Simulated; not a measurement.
# Mg in [Ne] 3s2: an all-electron calculation

Wanted: eigenvalues, radial structure and energy terms of neutral magnesium.

Program: a radial shooting solver on a logarithmic mesh, Libxc functionals. Level of theory: non-relativistic Kohn-Sham, SCAN, spin-unpolarised, spherical densities, point nucleus. These are calculated values, not measurements, unless marked.

### Step 1. Starting point

- element: magnesium (Z = 12)
- charge: 0
- electrons: 12
- configuration: [Ne] 3s2

The outer shells:

Mg
```
[Ne] core
3s [↑↓]
```

### Step 2. The run

Settings of this run:

```text
Z 12
configuration [Ne] 3s2 3p0 4s0 3d0 4f0
relativity non-relativistic
functional scan,scan
spin unpolarised
nucleus point
```

What does the calculation give?

**Answer**, as computed:

| quantity | value |
| --- | --- |
| total energy | -200.07461 hartree |
| exchange-correlation share of it | 8.22 % |
| −T/E | 0.9983 |
| highest occupied level | 3s, -4.820 eV |
| most extended occupied level | 3s, <r> = 3.17 bohr |
| radius at density 0.001 e/bohr³ | 4.55 bohr |
| maxima of the radial density | 3 |
| ionisation energy, NIST | 7.646 (exp.) eV |

**Reading.** The radial density shows 3 maxima for 3 occupied principal shells. The ratio −T/E is 0.9983; for a non-relativistic Coulomb system it is 1 up to the kinetic part of correlation. Minus the highest eigenvalue, 4.820 eV, is 63 % of the tabulated ionisation energy (7.646 eV); the potential of a semilocal functional falls off too fast, so its top eigenvalue is too shallow. 

**Sources of the measured values.**

From NIST: ionisation energy of Mg 7.64624 eV.

Timing: the run behind this needed 0.1 s on one thread (processor not recorded).
